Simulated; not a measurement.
# HfN: a Hf vacancy, part 3 of 4

What does a Hf vacancy do to the electrons of HfN (P6_3/mmc host)? The defect is relaxed in a supercell and its densities are compared with the perfect crystal's.

DFT PBE, scalar-relativistic, plane waves, PAW. Earlier steps stand in the parts before.

## 4. The neutral defect

The input, input.yaml:

```yaml
crystal:
  lattice:
    - [-4.700862, 2.714044, 5.416768]
    - [4.700862, -2.714044, 5.416768]
    - [4.700862, 8.142132, -5.416767]
  atoms:
    - { symbol: Hf, position: [0.0403350897, 0.7091927081, -0.0002815191] }
    - { symbol: Hf, position: [0.8698616385, 0.0475672583, 0.1675253189] }
    - { symbol: Hf, position: [0.3739282493, 0.5354708443, 0.1597019077] }
    - { symbol: Hf, position: [0.207758552, 0.8748478139, 0.332710976] }
    - { symbol: Hf, position: [0.7087064915, 0.3681859581, 0.3271261178] }
    - { symbol: Hf, position: [0.5415006009, 0.7068884203, 0.498476376] }
    - { symbol: Hf, position: [0.0425453168, 0.2080270622, 0.500892252] }
    - { symbol: Hf, position: [0.8746865989, 0.5416920902, 0.6666215603] }
    - { symbol: Hf, position: [0.3813433916, 0.040735921, 0.6722545424] }
    - { symbol: Hf, position: [0.2140283849, 0.3754809259, 0.8396169889] }
    - { symbol: Hf, position: [0.7019836009, 0.8796713069, 0.8318061168] }
    - { symbol: Hf, position: [0.9449348183, 0.2924480302, -0.0003193464] }
    - { symbol: Hf, position: [0.4570113207, 0.8044545022, -0.0003186002] }
    - { symbol: Hf, position: [0.2934723664, 0.1250498397, 0.1611784647] }
    - { symbol: Hf, position: [0.7861999756, 0.6178847891, 0.1613471949] }
    - { symbol: Hf, position: [0.6260684673, 0.9545917313, 0.3349284763] }
    - { symbol: Hf, position: [0.1302067952, 0.4587465198, 0.3349724258] }
    - { symbol: Hf, position: [0.9583118593, 0.7911941973, 0.4996691489] }
    - { symbol: Hf, position: [0.4582596225, 0.2912230358, 0.4996441276] }
    - { symbol: Hf, position: [0.2909227142, 0.6192776195, 0.6643998437] }
    - { symbol: Hf, position: [0.794921563, 0.1233538506, 0.6644188237] }
    - { symbol: Hf, position: [0.624560578, 0.4561090686, 0.8381098572] }
    - { symbol: Hf, position: [0.1316746433, 0.963285118, 0.8380083468] }
    - { symbol: "N", position: [-0.0051127912, 0.0021620947, -0.0003568822] }
    - { symbol: "N", position: [0.4955005493, 0.5121697039, -0.0002966879], spin: 0.2 }
    - { symbol: "N", position: [0.3328517012, 0.8327931303, 0.1676808519] }
    - { symbol: "N", position: [0.8441958116, 0.3371642087, 0.1743904437], spin: 0.2 }
    - { symbol: "N", position: [0.6666869767, 0.661939056, 0.3306506054] }
    - { symbol: "N", position: [0.1673196222, 0.1651009131, 0.3326550386] }
    - { symbol: "N", position: [-0.0003926639, 0.4990124773, 0.4992170517] }
    - { symbol: "N", position: [0.5000385501, -0.0004906446, 0.5000593355] }
    - { symbol: "N", position: [0.3358002887, 0.330910223, 0.668672527] }
    - { symbol: "N", position: [0.834542585, 0.8320385596, 0.6667153977] }
    - { symbol: "N", position: [0.66948193, 0.1623973902, 0.8248459916], spin: 0.2 }
    - { symbol: "N", position: [0.1648663769, 0.6647164693, 0.8316603685] }
    - { symbol: "N", position: [0.2374314829, 0.2539892386, -0.0003250073], spin: 0.2 }
    - { symbol: "N", position: [0.7473015581, 0.7546461171, -0.0003470821] }
    - { symbol: "N", position: [0.5870860406, 0.0800162376, 0.1743989444], spin: 0.2 }
    - { symbol: "N", position: [0.0846916374, 0.5846610994, 0.1676864109] }
    - { symbol: "N", position: [0.9173638153, 0.9149881554, 0.3325002861] }
    - { symbol: "N", position: [0.4185635573, 0.4137175076, 0.3306729651] }
    - { symbol: "N", position: [0.2504161887, 0.749875741, 0.5001062604] }
    - { symbol: "N", position: [0.7500062755, 0.2494646194, 0.4992622584] }
    - { symbol: "N", position: [0.5844819749, 0.5820915789, 0.6666655309] }
    - { symbol: "N", position: [0.0875742843, 0.0827175193, 0.6686705684] }
    - { symbol: "N", position: [0.9167911106, 0.4166578914, 0.8317210035] }
    - { symbol: "N", position: [0.4123062226, 0.9051797704, 0.8248669273], spin: 0.2 }
magnetization:
  spin_polarized: true
basis:
  ecutwfc: 420
  fft_grid_basis: typed
kpoints:
  mp_grid: { grid: [2, 2, 2] }
hamiltonian:
  xc: pbe
  pseudopotentials: { kind: paw }
scf:
  occupations: { method: gaussian, width: 0.05 }
output:
  forces: true
  stress: false
  eigenvalues: true
  bader: true
  write_density: true
  volumetric_format: npy
  populations: true
```

Launch:

```
> dft run input.yaml --threads 8 --pin off --max-ram 16384MiB --backend cpu --events-out ev --progress --plain --runs-dir out
```

What it wrote:

```text
Warning: RAYON_NUM_THREADS=8 ignored (pool sized by the plan → 8); use --threads N
Engine: dft, aarch64-unknown-linux-gnu
Pseudopotentials: kind: paw
Pseudopotential: Hf, paw, valence charge 26, recommended cutoff 420 eV (normal), Hf.paw
Pseudopotential: N, paw, valence charge 5, recommended cutoff 420 eV (normal), N.paw
Functional definition: PBE
  parameter kappa = 0.804
  parameter beta = 0.06672455060314922
  exchange = pbe_x(kappa = kappa, mu = beta*pi^2/3)
  correlation = pbe_c(beta = beta)
Crystal: 47 atoms, lattice volume = 552.872 Å³
Basis set: ecut = 420 eV, 10751 PW (Γ), exchange–correlation on 108×108×150 points (8 copies of the dense FFT grid, shifted against one another)
Bands: 432, of which v1, the nominal top of the filled ones, is band 359 counted from 1 (358 counted from 0)
Symmetry: 1 space group operations
Space group: P1 (ITA 1), of the structure as read, at distance tolerance 8.2e-5 Å
Magnetic group: BNS 1.1 (UNI 1), of the structure as read, at distance tolerance 8.2e-5 Å
k-points: 8
Non-local potential: Hf, projectors of the file, l = 0: 3, l = 1: 2, l = 2: 2, l = 3: 3
Non-local potential: N, projectors of the file, l = 0: 2, l = 1: 2, l = 2: 1
PAW form: soft (Blöchl's): semilocal exchange-correlation on the pseudo side does not see the compensation charge
PAW one-centre angular grid: Hf, 590 points (default); XC on 64 Gauss nodes
PAW one-centre angular grid: N, 110 points (default); XC on 64 Gauss nodes
Initial density: superposition of atomic densities (chi_scale 0.1, normalization cell, long waves kept (reshape's long-wave potential 0.16 eV rms))
Starting moments: Σ|m| = 1.2 μB on 6 of 47 sites
Initial wavefunctions: pseudopotential atomic-orbital guess
Functional: x = pbe(κ = 0.804, μ = 0.2195149727645171), c = pbe(β = 0.06672455060314922)
SCF iter   1: F=—  HF=-370868.342964 eV  |F-HF|=—  |Δ(HF+E_count)|=         —  Δρ=2.93e-2 (↑2.93e-2 ↓2.63e-2)  dr2=2.57e1  dr2_m=1.02e-1  M=0.061 μB ∫|m|=0.176 μB  β_m=0.30  ethr=3.10e-3  ⟨swp⟩=5.2  Hψ=20024  notcnv=0  defer=675
Mixer restart at iter 1: flushing history
preconditioner: auto → Kerker (q_TF=auto, 2.850 Å⁻¹)  [metal: Δε(μ)=0.024 eV  Ē_g=18.079 eV  σ=0.050 eV  W_gap=0.26  n_scr=204 (ndim 8)  ℏωp=40.9 eV  f_vac=0.007  D(μ)=19.65/eV (n_scr^D=154)]
spin=Collinear: Kerker preconditioning applied to the charge; magnetization (m = ρ↑ − ρ↓) channel mixes plain (no charge-response kernel on spin).
SCF iter   2: F=—  HF=-370870.436202 eV  |F-HF|=—  |Δ(HF+E_count)|=    2.09e0  Δρ=1.99e-2 (↑1.99e-2 ↓1.91e-2)  dr2=1.24e1  dr2_m=5.44e-2  M=0.050 μB ∫|m|=0.142 μB  β_m=0.56  ethr=3.10e-3  ⟨swp⟩=1.0  Hψ=7952  notcnv=0  defer=850
[... 4 lines left out ...]
spin=Collinear: Resta preconditioning applied to the charge; magnetization (m = ρ↑ − ρ↓) channel mixes plain (no charge-response kernel on spin).
[... 7 lines left out ...]
SCF iter  13: F=—  HF=-370882.181749 eV  |F-HF|=—  |Δ(HF+E_count)|=   3.90e-6  Δρ=5.44e-6 (↑5.42e-6 ↓5.44e-6)  dr2=1.17e-6  dr2_m=1.78e-11  M=0.000 μB ∫|m|=0.000 μB  β_m=0.75  ethr=8.40e-10  ⟨swp⟩=2.5  Hψ=12696  notcnv=0  defer=1010
SCF iter  14: F=—  HF=-370882.181750 eV  |F-HF|=—  |Δ(HF+E_count)|=   5.75e-7  Δρ=3.04e-6 (↑3.04e-6 ↓3.04e-6)  dr2=2.31e-7  dr2_m=7.02e-12  M=0.000 μB ∫|m|=0.000 μB  β_m=0.72  ethr=1.63e-10  ⟨swp⟩=2.5  Hψ=12654  notcnv=0  defer=1010
SCF iter  15: F=-370882.181750 eV  HF=-370882.181750 eV  |F-HF|=3.29e-8  |Δ(HF+E_count)|=   1.96e-7  Δρ=1.03e-6 (↑1.03e-6 ↓1.03e-6)  dr2=2.48e-8  dr2_m=1.98e-12  M=0.000 μB ∫|m|=0.000 μB  ethr=1.39e-11  ⟨swp⟩=11.0  Hψ=39182  notcnv=0
SCF 1 converged in 15 iterations: F = -370882.181750 eV  dr2 = 2.48e-8
WARN: the starting moments were not kept: the SCF closed with an absolute magnetisation of 1.5e-5 μB, where they sum to 1.2 μB in size (6 sites). That is at most 0.1 of that sum. Measured as dr2_m measures the in/out step, that magnetisation stands 2.8e-12 eV from none, at or under the dr2_threshold of 1.0e-7 eV: it is no larger than a step whose dr2_m would equal this threshold. The system may hold no moment; this SCF shows only that its start led to no more than that. To try another start: raise the starting moments (crystal.atoms[].spin, magnetization.per_species, magnetization.initial_magnetization, or on a non-collinear deck that types none of these the spinor_matrix: blocks that start its atoms; where the total moment is fixed, keep their sum and leave initial_magnetization as it is; typed ones take the place of any that the run laid by itself, positive ones on a crystal's lanthanoids without a Hubbard term where scf.initial_density.shell_occupations: [] is typed) or, if the notice of its spin-set hold's release reads "site moments contracting" or "site moments show no strong build", lengthen the hold (scf.mixing.spin_hold: { on: { confirm: 4 } }). Each may lead to a state that holds a moment. A second SCF, from the converged charge density, with the starting moments and any scf.initial_density.shell_occupations laid on it anew, would have followed, and was not run: the deck does not ask for one (magnetization.retry_lost_moments is false, the default). To let it run, set magnetization.retry_lost_moments: true and run the deck again, where that key's refused combinations let it; where memory then withholds it, that run's warning says so.
SCF converged after 15 iterations
Magnetization: 0.0000 μB (359.0000 up, 359.0000 down)
Absolute magnetization: 0.0000 μB (∫|ρ↑−ρ↓|, with the PAW one-centre terms)
Spin contamination: 0.0000 ħ² per cell (⟨S²⟩ above its minimum at these occupations)
Per-site moments (μB) at R_I (Å): [(-3.3618012965235394e-7, 0.9352877077186045), (-1.4287685962704635e-7, 0.9104566418852988), (-2.1961086026591325e-7, 0.907059837218358), (-1.2729100229971017e-7, 0.9257067056760095), (-7.50761900330191e-8, 0.9054370337264012), (-1.0016473685406384e-7, 0.9330505837777913), (-8.349230920545918e-8, 0.9327213602755279), (-1.199374432282444e-7, 0.9258315677884799), (-7.544046819466376e-8, 0.9052326551029379), (-2.128207880792582e-7, 0.9072310829096096), (-1.440564859751475e-7, 0.9105624081667985), (2.8665600274869454e-7, 0.9115678908377955), (2.8900522876770457e-7, 0.9118512639694459), (2.237936401928551e-7, 0.9155184676766772), (2.2190779919703682e-7, 0.9163665626816607), (1.4766060939983587e-7, 0.9097406678692898), (1.4872397003754346e-7, 0.9099534607053352), (-3.2237977537796455e-8, 0.9314066406561794), (-2.3204852487858447e-8, 0.931500333239878), (1.5144018272126985e-7, 0.9094688838825559), (1.4385263127601712e-7, 0.9093370645520334), (2.180303401926438e-7, 0.9161433855407519), (2.2903490317490868e-7, 0.916419741725341), (4.372896563182542e-9, 0.9320187119484196), (1.8428440682795861e-7, 0.9072310829096096), (2.7142231984513277e-8, 0.9257067056760095), (1.4922328885047656e-7, 0.9056221255246302), (9.105216012649424e-8, 0.9292936641508134), (7.520789894227809e-8, 0.9273498479249112), (2.9140922555876814e-8, 0.9274606395834833), (2.855018350057292e-8, 0.927021462295077), (9.251020418774894e-8, 0.929254439172322), (7.24915489319764e-8, 0.9273106847629431), (1.6394441609232262e-7, 0.9052326551029379), (1.4711317595628599e-8, 0.9258663985244974), (1.6484846837732732e-7, 0.907059837218358), (5.908728554367216e-9, 0.9320390779192671), (1.5217048227435682e-7, 0.9054370337264012), (1.4904238939887778e-8, 0.9258812602769871), (7.090390668427181e-8, 0.927303261940893), (8.540222921970479e-8, 0.929329450620065), (2.1790835573685707e-8, 0.9269530081964288), (2.3263325879796995e-8, 0.9273073552287091), (6.44402476034083e-8, 0.9271644127728598), (8.793738402733003e-8, 0.929335102452154), (2.123096631820314e-8, 0.9258315677884799), (1.605432057704066e-7, 0.9053202533687664)]
Free energy (F): -370882.181750 eV
Harris-Foulkes:  -370882.181750 eV  (|F-HF|=3.29e-8)
Internal energy: -370882.165945 eV  (E = F + TS)
E sigma→0 (E₀):  -370882.173847 eV
Entropy (-TS):   -0.015805 eV (-0.336 meV/atom)
Fermi energy:    22.288104 eV
--- Per-component energies (eV) ---
  E_band       = 3554.677261
  E_kinetic    = 12933.265229
  E_local      = -114255.298875  (includes V_loc(G=0)·N_el)
  E_nonlocal   = -27514.596882
  E_hartree    = 54061.700810
  E_xc         = -8378.219842
  E_vxc        = -8007.207305  (∫ρ·V_xc dr)
  E_paw        = -162389.432573  (= ΣΔE_a)
  E_vpaw       = 32275.094424  (= ΣTr[D̂ρ^β])
  E_aug_tail   = 0.002298  (compensation charges beyond the density's cutoff)
  E_ewald      = -125339.586110
  E_smearing   = -0.015805  (= −TS)
  E_closure    = -0.000000  (closes the sum)
  Σ components = -370882.181750   (vs F -370882.181750, Δ=0.00e0)
--- Forces (eV/Å), atoms counted from 1 ---
  atom   1  Hf     0.01226309    -0.01657175     0.00268831
  atom   2  Hf     0.01709761     0.02094998    -0.00189152
  atom   3  Hf    -0.00887135    -0.01776255     0.01024802
  atom   4  Hf     0.01301128    -0.01563899    -0.00306893
  atom   5  Hf    -0.02046691    -0.00484585     0.00838501
  atom   6  Hf    -0.00345436    -0.00644825    -0.00442170
  atom   7  Hf    -0.00804561     0.00420612     0.00697965
  atom   8  Hf     0.01972387     0.00148086     0.00535760
  atom   9  Hf    -0.00737204     0.00657561    -0.00226320
  atom  10  Hf     0.01855138     0.02016624    -0.00473791
  atom  11  Hf    -0.01551803    -0.02583747    -0.00425447
  atom  12  Hf    -0.01370482     0.00680254    -0.01449086
  atom  13  Hf    -0.01037652    -0.00023910     0.02833207
  atom  14  Hf     0.00279752    -0.00553175    -0.01931151
  atom  15  Hf    -0.01669684    -0.02101470    -0.01311092
  atom  16  Hf    -0.02975746    -0.01037191    -0.01225378
  atom  17  Hf    -0.03411874    -0.01349872     0.00726351
  atom  18  Hf    -0.00124237    -0.00364601     0.00033616
  atom  19  Hf    -0.00333904     0.00293283    -0.00194345
  atom  20  Hf     0.00019160     0.02540755    -0.02200377
  atom  21  Hf    -0.00573716     0.02590588     0.02274396
  atom  22  Hf     0.01273732     0.00781923     0.00420230
  atom  23  Hf     0.00798288     0.02278801     0.00741416
  atom  24  N     -0.02885557     0.01990960    -0.00372923
  atom  25  N     -0.00274489    -0.00034638    -0.00605934
  atom  26  N     -0.01252549    -0.01799888     0.00293422
  atom  27  N      0.01244457    -0.00955666     0.00077608
  atom  28  N      0.01531666     0.01802014    -0.01116089
  atom  29  N     -0.00171383    -0.00130290     0.00750894
  atom  30  N      0.00184932    -0.01190675     0.00329066
  atom  31  N      0.01529099     0.01386876    -0.00306019
  atom  32  N     -0.00516507    -0.02481914    -0.01610587
  atom  33  N      0.00857175    -0.01092149    -0.00210515
  atom  34  N      0.02259388     0.00705065    -0.00574728
  atom  35  N      0.01041527     0.01816887     0.00347221
  atom  36  N      0.00165241    -0.00651180     0.00340070
  atom  37  N     -0.03226458     0.02031497     0.00360522
  atom  38  N      0.01020866    -0.01483880    -0.00034566
  atom  39  N     -0.01579909    -0.01658137     0.00177796
  atom  40  N      0.01714293     0.01395757    -0.00358385
  atom  41  N      0.01863111     0.01468478     0.01709855
  atom  42  N      0.01124107     0.00889817     0.00522108
  atom  43  N     -0.00251760    -0.01862274    -0.00397847
  atom  44  N      0.00746199     0.00004343    -0.00480961
  atom  45  N     -0.00450287    -0.02319808     0.01419460
  atom  46  N      0.00750916     0.01446594    -0.00668173
  atom  47  N      0.02009382     0.00360045     0.00388825
  max |Σ_I F_I| component: 1.02e-5 eV/Å
--- Band table (eV; the first three rows and the last of 16) ---
[... 4 lines left out ...]
--- Löwdin populations: 47 sites ---
  site symbol       q [e]    m [muB]
     0     Hf     25.2748    -0.0000
     1     Hf     25.2060    -0.0000
     2     Hf     25.2046    -0.0000
     3     Hf     25.2672    -0.0000
     4     Hf     25.2080    -0.0000
     5     Hf     25.2783    -0.0000
     6     Hf     25.2781    -0.0000
     7     Hf     25.2673    -0.0000
     8     Hf     25.2079    -0.0000
     9     Hf     25.2045    -0.0000
    10     Hf     25.2061    -0.0000
    11     Hf     25.2477     0.0000
    12     Hf     25.2477     0.0000
    13     Hf     25.2599     0.0000
    14     Hf     25.2600     0.0000
    15     Hf     25.2670     0.0000
    16     Hf     25.2670     0.0000
    17     Hf     25.2791    -0.0000
    18     Hf     25.2789    -0.0000
    19     Hf     25.2670     0.0000
    20     Hf     25.2671     0.0000
    21     Hf     25.2601     0.0000
    22     Hf     25.2601     0.0000
    23      N      5.6617     0.0000
    24      N      5.6565     0.0000
    25      N      5.6568     0.0000
    26      N      5.6484     0.0000
    27      N      5.6567     0.0000
    28      N      5.6600     0.0000
    29      N      5.6529     0.0000
    30      N      5.6528     0.0000
    31      N      5.6567     0.0000
    32      N      5.6597     0.0000
    33      N      5.6482     0.0000
    34      N      5.6567     0.0000
    35      N      5.6563     0.0000
    36      N      5.6616     0.0000
    37      N      5.6482     0.0000
    38      N      5.6565     0.0000
    39      N      5.6598     0.0000
    40      N      5.6565     0.0000
    41      N      5.6528     0.0000
    42      N      5.6527     0.0000
    43      N      5.6597     0.0000
    44      N      5.6566     0.0000
    45      N      5.6567     0.0000
    46      N      5.6483     0.0000
  spilling = 0.002093 (of n_electrons = 718.000000)
--- Bader charges: 47 sites ---
  site symbol  charge [e]  shift [e]    m [muB]
     0     Hf      1.8697     0.0020     0.0000
     1     Hf      1.9625     0.0025     0.0000
     2     Hf      1.9651     0.0024     0.0000
     3     Hf      1.8977     0.0024     0.0000
     4     Hf      1.9675     0.0026     0.0000
     5     Hf      1.8513     0.0020     0.0000
     6     Hf      1.8516     0.0020     0.0000
     7     Hf      1.8979     0.0024     0.0000
     8     Hf      1.9678     0.0026     0.0000
     9     Hf      1.9655     0.0024     0.0000
    10     Hf      1.9621     0.0024     0.0000
    11     Hf      1.9027     0.0024     0.0000
    12     Hf      1.9030     0.0024     0.0000
    13     Hf      1.8739     0.0022     0.0000
    14     Hf      1.8744     0.0022     0.0000
    15     Hf      1.8813     0.0024     0.0000
    16     Hf      1.8815     0.0024     0.0000
    17     Hf      1.8534     0.0021     0.0000
    18     Hf      1.8541     0.0021     0.0000
    19     Hf      1.8813     0.0024     0.0000
    20     Hf      1.8811     0.0024     0.0000
    21     Hf      1.8736     0.0022     0.0000
    22     Hf      1.8741     0.0022     0.0000
    23      N     -1.8499     0.0019     0.0000
    24      N     -1.7448     0.0026     0.0000
    25      N     -1.8381     0.0020     0.0000
    26      N     -1.7468     0.0029     0.0000
    27      N     -1.8543     0.0021     0.0000
    28      N     -1.8412     0.0019     0.0000
    29      N     -1.8447     0.0021     0.0000
    30      N     -1.8449     0.0021     0.0000
    31      N     -1.8544     0.0021     0.0000
    32      N     -1.8417     0.0019     0.0000
    33      N     -1.7471     0.0029     0.0000
    34      N     -1.8381     0.0020     0.0000
    35      N     -1.7449     0.0026     0.0000
    36      N     -1.8497     0.0019     0.0000
    37      N     -1.7469     0.0029     0.0000
    38      N     -1.8383     0.0020     0.0000
    39      N     -1.8417     0.0019     0.0000
    40      N     -1.8546     0.0021     0.0000
    41      N     -1.8448     0.0021     0.0000
    42      N     -1.8450     0.0021     0.0000
    43      N     -1.8415     0.0019     0.0000
    44      N     -1.8545     0.0021     0.0000
    45      N     -1.8380     0.0020     0.0000
    46      N     -1.7469     0.0029     0.0000
  estimated error of the sums over rays = 5.9e-4 e
```

Run time: 3 min. Hardware: 8 threads of Arm Neoverse V1, shared host; peak memory 8.5 GiB.

Density of the defect cell less that of the perfect one in a lattice plane of the grid's cell (edges 7.67 and 7.67 Å, at 1.000 of the third edge), which holds Hf and N.

Values in e/Å³, 12 rows by 12 columns:
```
 -0.11  -0.06   0.00   0.03   0.06   0.53   0.46   0.00   0.00   0.01   0.00   0.02
  0.03   0.01   0.00   0.01   0.15   4.27   3.36   0.07   0.08   0.21   0.01   0.00
  0.69  -0.07  -0.03  -0.01  -0.10  -3.74  -4.23  -0.12   0.09   0.00  -0.11   0.04
  0.05  -0.67  -0.04  -0.01  -0.02  -0.21  -0.18   0.00  -0.02  -0.19  -0.06   0.02
 -0.02  -0.04   0.00   0.00   0.01   0.18   0.53   0.07   0.01   0.00   0.00   0.00
 -0.01  -0.01   0.00   0.01   0.03   0.18   0.03  -0.18   0.01   0.04   0.03   0.01
 -0.11  -0.02   0.01   0.03   0.02  -0.10  -0.59  -0.23  -0.05   0.01   0.06   0.15
 -3.88  -0.22   0.18   0.17  -0.10  -0.14  -0.64  -0.61  -0.12  -0.04   0.54   4.26
 -4.27  -0.18   0.54   0.03  -0.60  -0.64 -14.66 -14.76  -0.58  -0.07   0.48   3.52
 -0.12   0.00   0.08  -0.18  -0.23  -0.61 -14.76 -14.69  -0.59  -0.07   0.01   0.08
  0.08  -0.03   0.01   0.01  -0.05  -0.12  -0.58  -0.59  -0.16  -0.07   0.00   0.08
  0.00  -0.19   0.00   0.04   0.01  -0.04  -0.07  -0.07  -0.07  -0.05   0.01   0.21
```
Columns run along the first of these edges and rows up along the second, over one cell in 12 and 12 even steps from the bottom left corner. Atoms in the plane (fractional): Hf at (0.04, 0.71), Hf at (0.94, 0.29), Hf at (0.46, 0.80), N at (0.99, 0.00), N at (0.50, 0.51), N at (0.24, 0.25), N at (0.75, 0.75).

[end of part 3 of 4]
